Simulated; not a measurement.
# Molecular dynamics of RbLa2TaTi2O10

Input file:

```yaml
accuracy: low
crystal:
  lattice:
    - [-5.590477, 0.0, 0.0]
    - [0.0, -5.596554, 0.0]
    - [-0.150934, 0.0, 15.80149]
  atoms:
    - { symbol: Rb, position: [1.02479949, 0.56971861, 0.51342194] }
    - { symbol: La, position: [0.98019036, 0.52457802, 0.84509511] }
    - { symbol: La, position: [1.03323597, 0.50975847, 0.12950057] }
    - { symbol: Ti, position: [0.515629, 0.48770956, 0.99408708] }
    - { symbol: Ti, position: [0.47890595, 0.5043566, 0.71864708] }
    - { symbol: Ta, position: [0.50083278, 0.45783578, 0.26815315] }
    - { symbol: O, position: [0.40344162, 0.48238652, 0.88498794] }
    - { symbol: O, position: [0.5366761, 0.47488244, 0.12679528] }
    - { symbol: O, position: [0.21917634, 0.76135525, 0.75207984] }
    - { symbol: O, position: [0.23355568, 0.27438244, 0.74510981] }
    - { symbol: O, position: [0.77782408, 0.25890862, 0.25099784] }
    - { symbol: O, position: [0.72899245, 0.74874947, 0.26146252] }
    - { symbol: O, position: [0.51872774, 0.50386718, 0.61435263] }
    - { symbol: O, position: [0.45724909, 0.39994072, 0.38088766] }
    - { symbol: O, position: [0.70519158, 0.1660352, -0.00908586] }
    - { symbol: O, position: [0.85194764, 0.64831201, -0.00720884] }
    - { symbol: Rb, position: [0.4551136, 0.10483159, 0.52372473] }
    - { symbol: La, position: [0.46383443, 0.01155266, 0.85540452] }
    - { symbol: La, position: [0.55028591, -0.03368331, 0.13566959] }
    - { symbol: Ti, position: [0.0013181, 0.00453148, 0.9956905] }
    - { symbol: Ti, position: [0.98831729, 0.00877517, 0.71848089] }
    - { symbol: Ta, position: [0.00681189, -0.018725, 0.2739782] }
    - { symbol: O, position: [0.01836354, -0.04132854, 0.88144192] }
    - { symbol: O, position: [-0.03428419, -0.06623166, 0.12409316] }
    - { symbol: O, position: [0.70599012, 0.27849835, 0.76434684] }
    - { symbol: O, position: [0.74779027, 0.7774976, 0.75992694] }
    - { symbol: O, position: [0.26683031, 0.73652412, 0.24266877] }
    - { symbol: O, position: [0.25446919, 0.22861007, 0.22628139] }
    - { symbol: O, position: [-0.01448091, 0.03496079, 0.61366633] }
    - { symbol: O, position: [1.04426966, -0.0299103, 0.38500846] }
    - { symbol: O, position: [0.35502291, 0.77036414, 0.01563746] }
    - { symbol: O, position: [0.23147827, 0.22634239, 0.01828559] }
basis:
  ecutwfc: 420.0
kpoints:
  mp_grid: { grid: [2, 2, 1] }
hamiltonian:
  xc: pbe
  dispersion: d3bj
scf:
  occupations: { method: fermi_dirac, width: 0.05 }
  lower_state_search: "off"
md:
  timestep: 1
  n_steps: 190
  ensemble: nvt_langevin
  temperature: 910.0
  initial_velocities: maxwell_boltzmann
  seed: 899728
  friction: 0.05
```

Launched with:

```bash
$ dft run input.yaml --threads 2 --pin off --max-ram 5120MiB --backend cpu --events-out ev --progress --plain --runs-dir out
```

It goes on from the last frame of an earlier run, with new velocities.

Output, in part (step lines):

```
md step     0: t =     0.00 fs  T =   881.6 K  F+E_penalty+E_count = -72801.18244536 eV  E_kin = 3.646425 eV  (12 SCF iters)
md step     1: t =     1.00 fs  T =   827.5 K  F+E_penalty+E_count = -72801.18704446 eV  E_kin = 3.422933 eV  (11 SCF iters)
md step     2: t =     2.00 fs  T =   819.3 K  F+E_penalty+E_count = -72801.16805866 eV  E_kin = 3.389062 eV  (11 SCF iters)
md step     3: t =     3.00 fs  T =   799.9 K  F+E_penalty+E_count = -72801.12251072 eV  E_kin = 3.308681 eV  (11 SCF iters)
md step     4: t =     4.00 fs  T =   814.8 K  F+E_penalty+E_count = -72801.05731473 eV  E_kin = 3.370248 eV  (10 SCF iters)
md step     5: t =     5.00 fs  T =   752.3 K  F+E_penalty+E_count = -72800.99286501 eV  E_kin = 3.111609 eV  (8 SCF iters)
md step     6: t =     6.00 fs  T =   776.6 K  F+E_penalty+E_count = -72800.93266867 eV  E_kin = 3.212237 eV  (8 SCF iters)
md step     7: t =     7.00 fs  T =   697.1 K  F+E_penalty+E_count = -72800.87305188 eV  E_kin = 2.883394 eV  (8 SCF iters)
[... lines left out ...]
md step   190: t =   190.00 fs  T =   953.9 K  F+E_penalty+E_count = -72800.55343703 eV  E_kin = 3.945615 eV  (10 SCF iters)
```

The steps, from the saved trajectory:

```json
{"time (fs)": "0.0", "T (K)": "882", "potential energy less start (eV)": "0.000"}
{"time (fs)": "6.0", "T (K)": "777", "potential energy less start (eV)": "0.250"}
{"time (fs)": "12.0", "T (K)": "758", "potential energy less start (eV)": "0.570"}
{"time (fs)": "18.0", "T (K)": "707", "potential energy less start (eV)": "0.702"}
{"time (fs)": "24.0", "T (K)": "830", "potential energy less start (eV)": "0.762"}
{"time (fs)": "30.0", "T (K)": "623", "potential energy less start (eV)": "0.773"}
{"time (fs)": "36.0", "T (K)": "935", "potential energy less start (eV)": "0.826"}
{"time (fs)": "42.0", "T (K)": "757", "potential energy less start (eV)": "1.213"}
{"time (fs)": "48.0", "T (K)": "798", "potential energy less start (eV)": "1.283"}
{"time (fs)": "54.0", "T (K)": "791", "potential energy less start (eV)": "1.177"}
{"time (fs)": "60.0", "T (K)": "958", "potential energy less start (eV)": "1.072"}
{"time (fs)": "66.0", "T (K)": "1045", "potential energy less start (eV)": "0.900"}
{"time (fs)": "72.0", "T (K)": "907", "potential energy less start (eV)": "1.161"}
{"time (fs)": "78.0", "T (K)": "936", "potential energy less start (eV)": "0.678"}
{"time (fs)": "84.0", "T (K)": "1024", "potential energy less start (eV)": "0.262"}
{"time (fs)": "90.0", "T (K)": "823", "potential energy less start (eV)": "0.431"}
{"time (fs)": "96.0", "T (K)": "903", "potential energy less start (eV)": "0.388"}
{"time (fs)": "102.0", "T (K)": "860", "potential energy less start (eV)": "0.314"}
{"time (fs)": "108.0", "T (K)": "912", "potential energy less start (eV)": "0.613"}
{"time (fs)": "114.0", "T (K)": "891", "potential energy less start (eV)": "0.776"}
{"time (fs)": "120.0", "T (K)": "919", "potential energy less start (eV)": "0.639"}
{"time (fs)": "126.0", "T (K)": "1039", "potential energy less start (eV)": "0.676"}
{"time (fs)": "132.0", "T (K)": "854", "potential energy less start (eV)": "0.974"}
{"time (fs)": "138.0", "T (K)": "874", "potential energy less start (eV)": "0.910"}
{"time (fs)": "144.0", "T (K)": "938", "potential energy less start (eV)": "0.786"}
{"time (fs)": "150.0", "T (K)": "867", "potential energy less start (eV)": "0.957"}
{"time (fs)": "156.0", "T (K)": "694", "potential energy less start (eV)": "1.023"}
{"time (fs)": "162.0", "T (K)": "779", "potential energy less start (eV)": "0.714"}
{"time (fs)": "168.0", "T (K)": "1135", "potential energy less start (eV)": "0.341"}
{"time (fs)": "174.0", "T (K)": "1017", "potential energy less start (eV)": "0.480"}
{"time (fs)": "180.0", "T (K)": "837", "potential energy less start (eV)": "0.424"}
{"time (fs)": "186.0", "T (K)": "995", "potential energy less start (eV)": "0.467"}
```

All steps were run. A run of 0.19 ps of so small a system gives no equilibrium averages. Limits of this set-up: coarse k mesh, low accuracy level.

Mean squared displacements from the first frame to the last, about the centre of mass: Rb 0.13 Å², La 0.09 Å², Ti 0.05 Å², Ta 0.05 Å², O 0.13 Å².

Last frame:

```xyz
32
Lattice="-5.5905 0.0000 0.0000 0.0000 -5.5966 0.0000 -0.1509 0.0000 15.8015" Properties=species:S:1:pos:R:3
Rb -5.620 -2.850 8.094
La -5.612 -2.888 13.247
La -5.477 -2.708 1.970
Ti -2.835 -2.638 15.615
Ti -2.727 -2.796 11.067
Ta -2.943 -2.660 4.378
O -2.735 -2.593 13.904
O -3.409 -2.431 1.979
O -1.507 -4.026 11.814
O -1.554 -1.244 11.620
O -4.380 -1.317 4.094
O -4.260 -4.023 3.992
O -2.620 -2.997 9.373
O -2.873 -2.750 6.170
O -3.702 -0.703 -0.235
O -4.397 -3.761 -0.425
Rb -2.596 -0.130 8.307
La -3.037 -0.132 13.315
La -2.775 0.083 1.977
Ti -0.025 0.349 15.720
Ti -5.683 -0.048 11.210
Ta -0.103 0.239 4.332
O -0.484 -0.147 14.024
O 0.337 0.438 1.782
O -4.420 -1.280 11.825
O -4.284 -4.054 11.836
O -1.541 -4.123 3.800
O -1.392 -1.378 3.645
O -0.036 -0.407 9.514
O -5.927 0.210 6.119
O -1.661 -4.115 0.361
O -1.151 -1.546 0.393
```

The run took 30 min on 2 threads of Intel(R) Xeon(R) Platinum 8259CL CPU @ 2.50GHz (Skylake/Cascade Lake), with other jobs on the host, peak memory 1.5 GiB.
